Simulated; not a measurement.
# Rb2HfTe3: a trial structure relaxed

Where does this trial cell of Rb2HfTe3 go when cell and atoms are let free?

Program: an electronic-structure code. Level of theory: DFT PBE, scalar-relativistic, plane waves, PAW. These are calculated values, not measurements.

## (1) Starting point

The structure is hexagonal, space group P6/mmm (No. 191). Conventional cell: a = 7.528 Å, b = 7.528 Å, c = 4.114 Å, α = 90.00°, β = 90.00°, γ = 120.00°. Rb (site symmetry -6m2) has 6 Te at 2.99 Å as nearest neighbours. Hf (site symmetry 6/mmm) has 2 Hf at 4.11 Å and 12 Te at 4.29 Å and 6 Rb at 4.35 Å as nearest neighbours. 

As a file:

```
CELL_PARAMETERS angstrom
7.52842 0.00000 0.00000
-3.76421 6.51980 0.00000
0.00000 0.00000 4.11373
ATOMIC_POSITIONS crystal
Rb 0.66667 0.33333 0.00000
Rb 0.33333 0.66667 0.00000
Hf 0.00000 0.00000 0.00000
Te 0.00000 0.50000 0.50000
Te 0.50000 0.00000 0.50000
Te 0.50000 0.50000 0.50000
```

Recipe of the guess: species swapped into a database cell of PrB2Ru3 (P6/mmm, No. 191), with Hf on the Pr sites, Rb on the B sites and Te on the Ru sites. Lengths come from tabulated atomic sizes and are only a guess.

## (2) A first look at the guess

Contents of input.yaml:

```yaml
crystal:
  lattice:
    - [7.52841769, 0.0, 0.0]
    - [-3.76420884, 6.51980097, 0.0]
    - [0.0, 0.0, 4.11373382]
  atoms:
    - { symbol: Rb, position: [0.66666667, 0.33333333, 0.0] }
    - { symbol: Rb, position: [0.33333333, 0.66666667, 0.0] }
    - { symbol: Hf, position: [0.0, 0.0, 0.0] }
    - { symbol: Te, position: [0.0, 0.5, 0.5] }
    - { symbol: Te, position: [0.5, 0.0, 0.5] }
    - { symbol: Te, position: [0.5, 0.5, 0.5] }
basis:
  ecutwfc: 420
kpoints:
  mp_grid: { grid: [3, 3, 4] }
hamiltonian:
  xc: pbe
scf:
  occupations: { method: gaussian, width: 0.1 }
  lower_state_search: "off"
output:
  forces: true
  stress: true
  eigenvalues: true
```

Run with:

```
dft run input.yaml --threads 1 --pin off --max-ram 2048MiB --backend cpu --events-out ev --progress --plain --runs-dir out
```

The log of the run (excerpt; [...] marks lines left out):

```text
Warning: RAYON_NUM_THREADS=1 ignored (pool sized by the plan → 1); use --threads N
[...]
Pseudopotentials: kind: paw
Pseudopotential: Rb, paw, valence charge 9, recommended cutoff 420 eV (normal), Rb.paw
Pseudopotential: Hf, paw, valence charge 26, recommended cutoff 420 eV (normal), Hf.paw
Pseudopotential: Te, paw, valence charge 16, recommended cutoff 420 eV (normal), Te.paw
Functional definition: PBE
[...]
Crystal: 6 atoms, lattice volume = 201.918 Å³
Basis set: ecut = 420 eV, 3925 PW (Γ), exchange–correlation on 108×108×60 points (8 copies of the dense FFT grid, shifted against one another)
Bands: 56, of which v1, the nominal top of the filled ones, is band 46 counted from 1 (45 counted from 0)
[...]
SCF converged after 9 iterations
Free energy (F): -43188.699550 eV
[...]
E sigma→0 (E₀):  -43188.678699 eV
Entropy (-TS):   -0.041701 eV (-6.950 meV/atom)
Fermi energy:    8.323996 eV
[...]
--- Forces (eV/Å), atoms counted from 1 ---
  atom   1  Rb    -0.00000000    -0.00000000     0.00000000
  atom   2  Rb     0.00000000     0.00000000    -0.00000000
  atom   3  Hf    -0.00000000     0.00000000     0.00000000
  atom   4  Te     0.00000000    -0.00000000     0.00000000
  atom   5  Te     0.00000000     0.00000000     0.00000000
  atom   6  Te    -0.00000000     0.00000000     0.00000000
[...]
--- Stress (GPa, compression-positive) ---
        5.985199      -0.000000       0.000000
       -0.000000       5.985199      -0.000000
        0.000000      -0.000000      17.841626
  P = ⅓ Tr σ = 9.9373 GPa (99.373 kbar)
--- Band table (eV; the first three rows and the last of 9) ---
[...]
```

Wall time 3.8 s (1 thread of Intel Xeon 6975P-C (Granite Rapids), shared host); peak memory 0.53 GiB.

Read-out: pressure 9.9 GPa, largest force 0.00 eV/Å, gap on this mesh none (metal). A cheap, loose relaxation comes first.

[end of part 1 of 3]
